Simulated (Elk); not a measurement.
# AlSn (P-6m2) in Elk: equation of state, part 2 of 2

Elk 11.2.3 (patched build). Earlier steps stand in the parts before.

### 4 Equation of state, PBEsol, 24.73 Å³/atom (volume scaled by 0.98)

Input file elk.in:

```
tasks
  0

xctype
  22

rgkmax
  10.0

gmaxvr
  20.0

lmaxapw
  10

lmaxo
  10

nrmtscf
  1.5

nxlo
  2

lorbcnd
  .true.

nempty
  8

epspot
  1e-06

epsengy
  1e-05

maxscl
  120

stype
  3

swidth
  0.001837466

tforce
  .true.

sppath
  './'

avec
  7.88002482984 0.00000000000 0.00000000000
  -3.94001241482 6.82430168495 0.00000000000
  0.00000000000 0.00000000000 6.20709406891

atoms
  2
  'Sn.in'
  1
  0.3333333333 0.6666666667 0.5000000000   0.000 0.000 0.000
  'Al.in'
  1
  0.0000000000 0.0000000000 0.0000000000   0.000 0.000 0.000

ngridk
  7 7 8
```

Input file Sn.in:

```
 'Sn'                                       : spsymb
 'tin'                                      : spname
  -50.0000                                  : spzn
   216395.0922                              : spmass
  0.282843E-06    2.6000    49.2770    600    : rminsp, rmt, rmaxsp, nrmt
  17                                        : nstsp
   1   0   1   2.00000  T                   : nsp, lsp, ksp, occsp, spcore
   2   0   1   2.00000  T
   2   1   1   2.00000  T
   2   1   2   4.00000  T
   3   0   1   2.00000  T
   3   1   1   2.00000  T
   3   1   2   4.00000  T
   3   2   2   4.00000  T
   3   2   3   6.00000  T
   4   0   1   2.00000  T
   4   1   1   2.00000  F
   4   1   2   4.00000  F
   4   2   2   4.00000  F
   4   2   3   6.00000  F
   5   0   1   2.00000  F
   5   1   1   1.00000  F
   5   1   2   1.00000  F
   1                                        : apword
    0.1500   0  F                           : apwe0, apwdm, apwve
   0                                        : nlx
   5                                        : nlorb
   0   2                                    : lorbl, lorbord
    0.1500   0  F                           : lorbe0, lorbdm, lorbve
    0.1500   1  F
   1   2                                    : lorbl, lorbord
    0.1500   0  F                           : lorbe0, lorbdm, lorbve
    0.1500   1  F
   2   2                                    : lorbl, lorbord
    0.1500   0  F                           : lorbe0, lorbdm, lorbve
    0.1500   1  F
   1   2                                    : lorbl, lorbord
    0.1500   0  F                           : lorbe0, lorbdm, lorbve
   -3.1993   0  T
   2   2                                    : lorbl, lorbord
    0.1500   0  F                           : lorbe0, lorbdm, lorbve
   -0.9327   0  T
```

Input file Al.in:

```
 'Al'                                       : spsymb
 'aluminium'                                : spname
  -13.0000                                  : spzn
   49184.33496                              : spmass
  0.554700E-06    2.2000    55.3437    400    : rminsp, rmt, rmaxsp, nrmt
   6                                        : nstsp
   1   0   1   2.00000  T                   : nsp, lsp, ksp, occsp, spcore
   2   0   1   2.00000  T
   2   1   1   2.00000  F
   2   1   2   4.00000  F
   3   0   1   2.00000  F
   3   1   1   1.00000  F
   1                                        : apword
    0.1500   0  F                           : apwe0, apwdm, apwve
   0                                        : nlx
  4    : nlorb
   0   2                                    : lorbl, lorbord
    0.1500   0  F                           : lorbe0, lorbdm, lorbve
    0.1500   1  F
   1   2                                    : lorbl, lorbord
    0.1500   0  F                           : lorbe0, lorbdm, lorbve
    0.1500   1  F
   1   2                                    : lorbl, lorbord
    0.1500   0  F                           : lorbe0, lorbdm, lorbve
   -2.5562   0  T
   2   2
    0.3000   0  F
    0.3000   1  F
```

Potentials or basis: APW+lo converged.

Run with:

```console
$ OMP_NUM_THREADS=2 elk
```

INFO.OUT:

```text
┌─────────────────────────┐
│ Elk code version 11.2.3 │
└─────────────────────────┘

All units are atomic (Hartree, Bohr, etc.)

┌─────────────────────────────────────────────────┐
│ Ground-state run starting from atomic densities │
└─────────────────────────────────────────────────┘

Lattice vectors :
   7.880024830       0.000000000       0.000000000
  -3.940012415       6.824301685       0.000000000
   0.000000000       0.000000000       6.207094069

Reciprocal lattice vectors :
  0.7973560291      0.4603537180      -0.000000000
   0.000000000      0.9207074360       0.000000000
   0.000000000      -0.000000000       1.012258754

Unit cell volume      :    333.7906220
Brillouin zone volume :   0.7431311640

Muffin-tin inner radius fraction :   0.1000000000E-01

Nuclei treated as point charges

Species : 1 (Sn)
 parameters loaded from : Sn.in
 name : tin
 nuclear charge    :   -50.00000000
 electronic charge :    50.00000000
 atomic mass :    216395.0922
 muffin-tin radius :    2.600000000
 number of radial points in muffin-tin :    897
 inner part over the whole radius :   0.9999503718E-02
 number on inner part of muffin-tin    :    646
 approximate nuclear radius :   0.8828114845E-04
 number of mesh points to nuclear radius :    336
 atomic positions (lattice), magnetic fields (Cartesian) :
  1 :   0.00000000  0.00000000  0.00000000    0.00000000  0.00000000  0.00000000

Species : 2 (Al)
 parameters loaded from : Al.in
 name : aluminium
 nuclear charge    :   -13.00000000
 electronic charge :    13.00000000
 atomic mass :    49184.33496
 muffin-tin radius :    2.200000000
 number of radial points in muffin-tin :    597
 inner part over the whole radius :   0.9988253821E-02
 number on inner part of muffin-tin    :    421
 approximate nuclear radius :   0.5839653600E-04
 number of mesh points to nuclear radius :    194
 atomic positions (lattice), magnetic fields (Cartesian) :
  1 :   0.66666667  0.33333333  0.50000000    0.00000000  0.00000000  0.00000000

Total number of atoms per unit cell :    2
Total muffin-tin volume :    118.2244147
 ratio of muffin-tin to unit cell volume :   0.3541873467

Spin treatment :
 spin-unpolarised

Number of Bravais lattice symmetries :   24
Number of crystal symmetries         :   12
Crystal has no inversion symmetry
Complex Hermitian eigensolver will be used

k-point grid :      7     7     8
k-point offset :    0.000000000       0.000000000       0.000000000
k-point set is reduced with full crystal symmetry group
Total number of k-points :       60

Muffin-tin radius times maximum |G+k| :    10.00000000
 using average radius
Maximum |G+k| for APW functions       :    4.166666667
Maximum (1/2)|G+k|²                   :    8.680555556
Maximum |G| for potential and density :    20.00000000
Constant for pseudocharge density :   13
 order of it for each species :   20  20
 order of it for pair densities of each species (exact exchange by exxq0 0: 24) :   20  16
Radial integration step length :    1

G-vector grid sizes :     54    54    40
Number of G-vectors :    45009

Maximum angular momentum used for
 APW functions            :   10
 outer part of muffin-tin :   10
 inner part of muffin-tin :    2

Total nuclear charge    :   -63.00000000
Total core charge       :    34.00000000
Total valence charge    :    29.00000000
Total excess charge     :    0.000000000
Total electronic charge :    63.00000000

Effective Wigner radius, rₛ :    1.081471280

Number of empty states         :     16
Total number of valence states :     31
Total number of core states    :     34

Conduction state local-orbitals added automatically
Third-order local-orbitals added for an l without core states : F
Total number of local-orbitals :    303

Exchange-correlation functional :     22     0     0
 PBEsol, Phys. Rev. Lett. 100, 136406 (2008)
 gradient requirement :    1
 generalised gradient approximation (GGA)

Smearing type :    3
[... 16 lines left out ...]

Energies :
 Fermi                       :     0.12251186717227
 sum of occupied eigenvalues :     -3864.1986038891
 electron kinetic            :      6742.8464821535
 core electron kinetic       :      6444.5159070050
 Coulomb                     :     -12981.255137178
 Coulomb potential           :     -10367.730963629
 nuclear-nuclear             :     -610.14197031668
 electron-nuclear            :     -14384.961239548
 Madelung                    :     -7797.3896553638
 xc potential                :     -239.31412241358
 exchange                    :     -176.99914608798
 correlation                 :     -3.6285948999695
 electron entropic           :    -0.14127924127479E-03
 total energy                :     -6419.0365372920

Density of states at Fermi energy :    11.00621997
 (states/Hartree/unit cell)
[... 6 lines left out ...]
Charges :
 core                        :    34.00000000
 valence                     :    29.00000000
 interstitial                :    3.692958989
 muffin-tins (core leakage)
  species : 1 (Sn)
   atom 1                    :    48.17463881     (  0.6850186415E-04)
  species : 2 (Al)
   atom 1                    :    11.13240220     (  0.4891674816E-03)
 total in muffin-tins        :    59.30704101
 total calculated charge     :    62.99944115
 total charge                :    63.00000000
 error                       :   0.5588463504E-03

┌─────────────────┐
│ Loop number : 2 │
└─────────────────┘

Energies :
 Fermi                       :     0.12328882012163
 sum of occupied eigenvalues :     -3864.1776333561
 electron kinetic            :      6741.7379774593
 core electron kinetic       :      6443.9151889301
 Coulomb                     :     -12981.280638270
 Coulomb potential           :     -10367.719487070
 nuclear-nuclear             :     -610.14197031668
 electron-nuclear            :     -14385.022464417
 Madelung                    :     -7797.4208947349
 xc potential                :     -238.19612374511
 exchange                    :     -177.00045611999
 correlation                 :     -3.6286139838397
 electron entropic           :    -0.14128268286637E-03
 total energy                :     -6420.1718721973

Density of states at Fermi energy :    11.00521932
 (states/Hartree/unit cell)
[... 6 lines left out ...]
Charges :
 core                        :    34.00000000
 valence                     :    29.00000000
 interstitial                :    3.692640635
 muffin-tins (core leakage)
  species : 1 (Sn)
   atom 1                    :    48.17513417     (  0.6846371257E-04)
  species : 2 (Al)
   atom 1                    :    11.13222519     (  0.4889954663E-03)
 total in muffin-tins        :    59.30735937
 total calculated charge     :    62.99944137
 total charge                :    63.00000000
 error                       :   0.5586343937E-03

RMS change in Kohn-Sham potential (target) :   0.3074820590     (  0.1000000000E-05)
Absolute change in total energy (target)   :    1.135334905     (  0.1000000000E-04)

[... 13 loops left out; their totals and residuals stand in TOTENERGY.OUT and RMSDVS.OUT ...]

┌──────────────────┐
│ Loop number : 16 │
└──────────────────┘

Energies :
 Fermi                       :     0.21342223123542
 sum of occupied eigenvalues :     -3860.0123964159
 electron kinetic            :      6744.3716203998
 core electron kinetic       :      6444.6828607984
 Coulomb                     :     -12982.362774082
 Coulomb potential           :     -10367.012684224
 nuclear-nuclear             :     -610.14197031668
 electron-nuclear            :     -14387.759920097
 Madelung                    :     -7798.8564319700
 xc potential                :     -237.37133259136
 exchange                    :     -177.06252148591
 correlation                 :     -3.6296257202216
 electron entropic           :    -0.15846927026189E-03
 total energy                :     -6418.6834593578

Density of states at Fermi energy :    12.45159583
 (states/Hartree/unit cell)
[... 6 lines left out ...]
Charges :
 core                        :    34.00000000
 valence                     :    29.00000000
 interstitial                :    3.676010381
 muffin-tins (core leakage)
  species : 1 (Sn)
   atom 1                    :    48.19586428     (  0.6619425782E-04)
  species : 2 (Al)
   atom 1                    :    11.12812534     (  0.4714385905E-03)
 total in muffin-tins        :    59.32398962
 total calculated charge     :    62.99946136
 total charge                :    63.00000000
 error                       :   0.5386390785E-03

RMS change in Kohn-Sham potential (target) :   0.3018738065E-08 (  0.1000000000E-05)
Absolute change in total energy (target)   :   0.2545069947E-05 (  0.1000000000E-04)

Convergence targets achieved

┌──────────────────┐
│ Loop number : 17 │
└──────────────────┘

Energies :
 Fermi                       :     0.21342223192779
 sum of occupied eigenvalues :     -3860.0123963821
 electron kinetic            :      6744.3716204255
 core electron kinetic       :      6444.6828608057
 Coulomb                     :     -12982.362774100
 Coulomb potential           :     -10367.012684231
 nuclear-nuclear             :     -610.14197031668
 electron-nuclear            :     -14387.759920123
 Madelung                    :     -7798.8564319844
 xc potential                :     -237.37133257646
 exchange                    :     -177.06252148629
 correlation                 :     -3.6296257202340
 electron entropic           :    -0.15846926910336E-03
 total energy                :     -6418.6834593502

Density of states at Fermi energy :    12.45159571
 (states/Hartree/unit cell)
[... 6 lines left out ...]
Charges :
 core                        :    34.00000000
 valence                     :    29.00000000
 interstitial                :    3.676010381
 muffin-tins (core leakage)
  species : 1 (Sn)
   atom 1                    :    48.19586428     (  0.6619425815E-04)
  species : 2 (Al)
   atom 1                    :    11.12812534     (  0.4714385914E-03)
 total in muffin-tins        :    59.32398962
 total calculated charge     :    62.99946136
 total charge                :    63.00000000
 error                       :   0.5386390797E-03

┌──────────────────────────────┐
│ Self-consistent loop stopped │
└──────────────────────────────┘

Warning : core states of species 2 leak from the muffin-tin :   0.4714385914E-03

Wrote STATE.OUT

Warning : forces can be off the total's slope at a low rgkmax or by a GGA

Forces :
 species :    1 (Sn)
  atom :    1
   Hellmann-Feynman          :     0.00000000    0.00000000    0.00000000
   IBS                       :    -0.00000000    0.00000000    0.00000000
   total force               :     0.00000000    0.00000000    0.00000000
   total magnitude           :     0.00000000
 species :    2 (Al)
  atom :    1
   Hellmann-Feynman          :    -0.00000000   -0.00000000    0.00000000
   IBS                       :     0.00000000    0.00000000    0.00000000
   total force               :    -0.00000000   -0.00000000    0.00000000
   total magnitude           :     0.00000000
```

Run time: 3.9 min. Hardware: 2 threads of Arm Neoverse V2, shared host; peak memory 0.27 GiB.

What came out:

- Free energy: -174661.2748 eV
- Band gap on the k mesh: none (metal or under the smearing width)
- Density of states at the Fermi level: 0.46 states/eV per cell

Caveat: some core charge leaks from the spheres.

### 5 Equation of state, PBEsol, 25.74 Å³/atom (volume scaled by 1.02)

elk.in: that of step 4 with these lines changed.

```diff
@@ -52,5 +52,5 @@
 avec
-  7.88002482984 0.00000000000 0.00000000000
-  -3.94001241482 6.82430168495 0.00000000000
-  0.00000000000 0.00000000000 6.20709406891
+  7.98580959805 0.00000000000 0.00000000000
+  -3.99290479893 6.91591398155 0.00000000000
+  0.00000000000 0.00000000000 6.29042071090
```

Sn.in is that of step 4.

Al.in is that of step 4.

Run with:

```console
$ OMP_NUM_THREADS=2 elk
```

Run time: 4.2 min. Hardware: 2 threads of Arm Neoverse V2, shared host; peak memory 0.28 GiB.

The run converged. Its results:

| Property | Result |
| --- | --- |
| Free energy | -174661.2525 eV |
| Band gap on the k mesh | none (metal or under the smearing width) |
| Density of states at the Fermi level | 0.38 states/eV per cell |

Caveat: some core charge leaks from the spheres.

### 6 Equation of state, PBEsol, 26.25 Å³/atom (volume scaled by 1.04)

elk.in: that of step 5 with these lines changed.

```diff
@@ -52,5 +52,5 @@
 avec
-  7.98580959805 0.00000000000 0.00000000000
-  -3.99290479893 6.91591398155 0.00000000000
-  0.00000000000 0.00000000000 6.29042071090
+  8.03766695762 0.00000000000 0.00000000000
+  -4.01883347862 6.96082377228 0.00000000000
+  0.00000000000 0.00000000000 6.33126874319
```

Sn.in is that of step 5.

Al.in is that of step 5.

Potentials or basis: APW+lo converged.

Run with:

```console
$ OMP_NUM_THREADS=2 elk
```

Run time: 4.3 min. Hardware: 2 threads of Arm Neoverse V2, shared host; peak memory 0.28 GiB.

The run converged. Its results:

- Free energy: -174661.2330 eV
- Band gap on the k mesh: none (metal or under the smearing width)
- Density of states at the Fermi level: 0.38 states/eV per cell

Caveat: some core charge leaks from the spheres.

### 7 Equation of state, PBEsol, 26.75 Å³/atom (volume scaled by 1.06)

elk.in: that of step 6 with these lines changed.

```diff
@@ -52,5 +52,5 @@
 avec
-  8.03766695762 0.00000000000 0.00000000000
-  -4.01883347862 6.96082377228 0.00000000000
-  0.00000000000 0.00000000000 6.33126874319
+  8.08886366893 0.00000000000 0.00000000000
+  -4.04443183437 7.00516142480 0.00000000000
+  0.00000000000 0.00000000000 6.37159638308
```

Sn.in is that of step 6.

Al.in is that of step 6.

Run with:

```console
$ OMP_NUM_THREADS=2 elk
```

Run time: 4.4 min. Hardware: 2 threads of Arm Neoverse V2, shared host; peak memory 0.29 GiB.

Results (log left out):

* Free energy: -174661.2089 eV
* Band gap on the k mesh: none (metal or under the smearing width)
* Density of states at the Fermi level: 0.35 states/eV per cell

Caveat: some core charge leaks from the spheres.

### 8 Equation of state, PBEsol

Potentials or basis: APW+lo converged.

This step only gathers the single runs of the series.

Results:

```yaml
Equilibrium_volume: 24.39 Å³/atom
Bulk_modulus_at_fixed_shape_and_positions: 57 GPa
Pressure_derivative_of_the_bulk_modulus: 4.9
```

Energy against volume, from the lowest point:
| volume (Å³/atom) | energy (meV/atom) |
| --- | --- |
| 23.722 | 3.17 |
| 24.227 | 0.00 |
| 24.731 | 0.64 |
| 25.236 | 4.69 |
| 25.741 | 11.78 |
| 26.245 | 21.53 |
| 26.750 | 33.60 |

Caveat: the cell was scaled at fixed shape and fractional positions, which overstates the stiffness of a crystal with free parameters, most of all of layers and chains.
